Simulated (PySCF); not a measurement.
**CF3SO3CH3: NMR shifts**

What NMR shifts should CF3SO3CH3 (`COS(=O)(=O)C(F)(F)F`) show?

Programs: PySCF 2.14.0, with density-fitted response routines of our own. Each step states its level of theory. These are calculated values for one molecule in the gas phase, unless marked as measured. Atoms count from 0, in the outputs and in this text.

**The experiment to reproduce.**

From G. Saielli, R. Bini, A. Bagno, Computational 19F NMR. 2. Organic compounds, RSC Adv. 2014, ESI (exp. from Berger-Braun-Kalinowski 1994 and Everett 1995): 19F shift of F6, F7, F8 against CFCl3 (phase not stated) -74.8 ppm.

The results are compared with them further down.

## 1. The molecule as given

12 atoms, charge 0, multiplicity 1; geometry from: GFN2-xTB.

Bonds of the start (Å): C0–O1 1.43, O1–S2 1.59, S2–O3 1.42, S2–O4 1.42, S2–C5 1.87, C5–F6 1.32, C5–F7 1.32, C5–F8 1.33, C0–H9 1.09, C0–H10 1.09, C0–H11 1.09.

## 2. Shielding tensors: PBE0/pcSseg-1

The job: settings as JSON, then the geometry in Å.

```
{"job": {"kind": "nmr", "xc": "PBE0", "basis": "pcSseg-1"}, "charge": 0, "multiplicity": 1}
C      1.994333    -0.277732     0.203636
O      0.591175    -0.498898     0.320449
S     -0.324969     0.500407    -0.509734
O     -0.299332     0.198333    -1.895356
O     -0.121814     1.839429    -0.085876
C     -1.921838    -0.147261     0.216482
F     -1.943941     0.062443     1.523823
F     -2.018477    -1.447739    -0.012189
F     -2.962915     0.462951    -0.333631
H      2.311034    -0.454091    -0.825578
H      2.227068     0.747969     0.494123
H      2.470876    -0.986497     0.877824
```

Level: GIAO PBE0/pcSseg-1 NMR shielding, non-relativistic, gas phase.

What it wrote:

```text
coarse grid: 12176 points
cycle   1  E = -1000.0112232917  dE =  2.448e+00  |g| = 1.493e+00  |ddm| = 3.415e+00
cycle   2  E = -998.9866562498  dE =  1.025e+00  |g| = 2.863e+00  |ddm| = 2.753e+00
cycle   3  E = -1000.3902550645  dE = -1.404e+00  |g| = 2.656e-01  |ddm| = 1.987e+00
cycle   4  E = -1000.3975360656  dE = -7.281e-03  |g| = 1.818e-01  |ddm| = 2.888e-01
cycle   5  E = -1000.4030621174  dE = -5.526e-03  |g| = 2.142e-02  |ddm| = 1.108e-01
cycle   6  E = -1000.4031476062  dE = -8.549e-05  |g| = 5.156e-03  |ddm| = 1.883e-02
cycle   7  E = -1000.4031514523  dE = -3.846e-06  |g| = 2.010e-03  |ddm| = 4.374e-03
final grid: 118720 points
cycle   8  E = -1000.5082846412  dE = -3.614e-05  |g| = 1.184e-02  |ddm| = 2.090e-02
cycle   9  E = -1000.5082588722  dE =  2.577e-05  |g| = 1.691e-02  |ddm| = 1.787e-02
cycle  10  E = -1000.5083086909  dE = -4.982e-05  |g| = 2.290e-03  |ddm| = 1.116e-02
cycle  11  E = -1000.5083096155  dE = -9.246e-07  |g| = 4.768e-04  |ddm| = 1.793e-03
cycle  12  E = -1000.5083096485  dE = -3.308e-08  |g| = 1.972e-04  |ddm| = 4.212e-04
cycle  13  E = -1000.5083096556  dE = -7.070e-09  |g| = 3.330e-05  |ddm| = 1.465e-04
cycle  14  E = -1000.5083096558  dE = -1.417e-10  |g| = 1.697e-05  |ddm| = 2.750e-05
converged SCF energy = -1000.5083096558

GIAO shielding tensors (ppm)
atom      isotropic    diamagn.    paramagn.     s11        s22        s33       span
  0 C      136.531     245.217    -108.685    106.587    116.532    186.475     79.888
  1 O      175.245     405.494    -230.248     42.421    156.140    327.176    284.755
  2 S      197.301    1052.871    -855.570     43.457    140.112    408.335    364.878
  3 O      124.971     397.967    -272.995     79.030    111.720    184.165    105.135
  4 O      129.171     398.424    -269.252     79.674    111.330    196.510    116.836
  5 C       57.686     248.906    -191.220     48.705     61.543     62.812     14.107
  6 F      256.069     473.140    -217.071    194.212    231.430    342.565    148.353
  7 F      255.261     473.175    -217.914    193.409    231.018    341.356    147.946
  8 F      260.975     468.687    -207.712    198.824    236.189    347.913    149.089
  9 H       27.590      28.637      -1.046     22.868     25.851     34.051     11.183
 10 H       27.419      28.872      -1.452     22.795     26.009     33.454     10.658
 11 H       27.560      28.266      -0.706     23.408     25.330     33.943     10.535
```

It took 38 s on 1 thread, shared host.

The references, computed at this level on geometries of the same kind, shield at (ppm): 1H TMS 31.72, 13C TMS 186.9, 19F CFCl3 170.9, 17O H2O 336.1, 33S CS2 504. Their shielding less the atom's gives the shift. The references are single molecules in the gas phase, so shifts against H2O, NH3, PH3, H3PO4 or CFCl3 are not on the usual liquid scales and can be off by tens of ppm. Atoms listed in one row are averaged.

```
       atoms                              environment  σ (ppm)  δ (ppm)  δ scaled to CDCl3  measured
          C5                               CF3 carbon     57.7    129.2              119.8         –
          C0                methyl carbon bonded to O    136.5     50.4               47.3         –
H9, H10, H11  hydrogen on a methyl carbon bonded to O    27.52     4.19               4.06         –
      O3, O4                               S=O oxygen    127.1    209.0                  –         –
          O1                    oxygen bonded to C, S    175.2    160.8                  –         –
          S2                          sulfonyl sulfur      197      306                  –         –
  F6, F7, F8                fluorine of an SCF3 group    257.4    -86.5                  –     -74.8
```

The scaled column applies a straight-line fit of computed shieldings to shifts measured in CDCl3, with any fitted terms for Cl, Br or S neighbours, and one for carbons that bear F (root-mean-square error 0.16 ppm for H, 1.9 ppm for C).

Measured values: G. Saielli, R. Bini, A. Bagno, Computational 19F NMR. 2. Organic compounds, RSC Adv. 2014, ESI (exp. from Berger-Braun-Kalinowski 1994 and Everett 1995), against CFCl3.

Charges from the same density, by scheme (e):

```
     atoms  Mulliken    IAO  Hirshfeld  ESP fit
        C0     -0.05  -0.23      -0.03    -0.20
        O1     -0.55  -0.58      -0.13    -0.27
        S2      1.17   2.12       0.53     0.81
    O3, O4     -0.48  -0.84      -0.29    -0.40
        C5      0.66   0.62       0.24     0.37
F6, F7, F8     -0.23  -0.25      -0.07    -0.12
```

Mayer bond orders: C0–O1 0.83, O1–S2 0.97, S2–O3 1.83, S2–O4 1.81, S2–C5 0.76, C5–F6 1.02, C5–F7 1.02, C5–F8 1.02.

## 3. Results

| quantity | value |
| --- | --- |
| 13C shifts against TMS (PBE0/pcSseg-1) | 129.2, 50.4 ppm |
| 1H shifts against TMS (PBE0/pcSseg-1, means over atoms taken as alike) | 4.19 ppm |
| 17O shifts against H2O (PBE0/pcSseg-1, means over atoms taken as alike) | 209.0, 160.8 ppm |
| 33S shifts against CS2 (PBE0/pcSseg-1) | 306 ppm |
| 19F shifts against CFCl3 (PBE0/pcSseg-1, means over atoms taken as alike) | -86.5 ppm |
| measured, and computed on the same scale | F6 δ -74.8, -86.5 ppm |

At PBE0/pcSseg-1: The largest span, 365 ppm, is at S2, where the paramagnetic term is -856 ppm. The one measured 19F shift is missed by -11.7 ppm (computed less measured, unscaled). Vibration, temperature and solvent are missing from the calculation, and it holds one conformer, so part of the miss against the measured shifts is not the functional's.
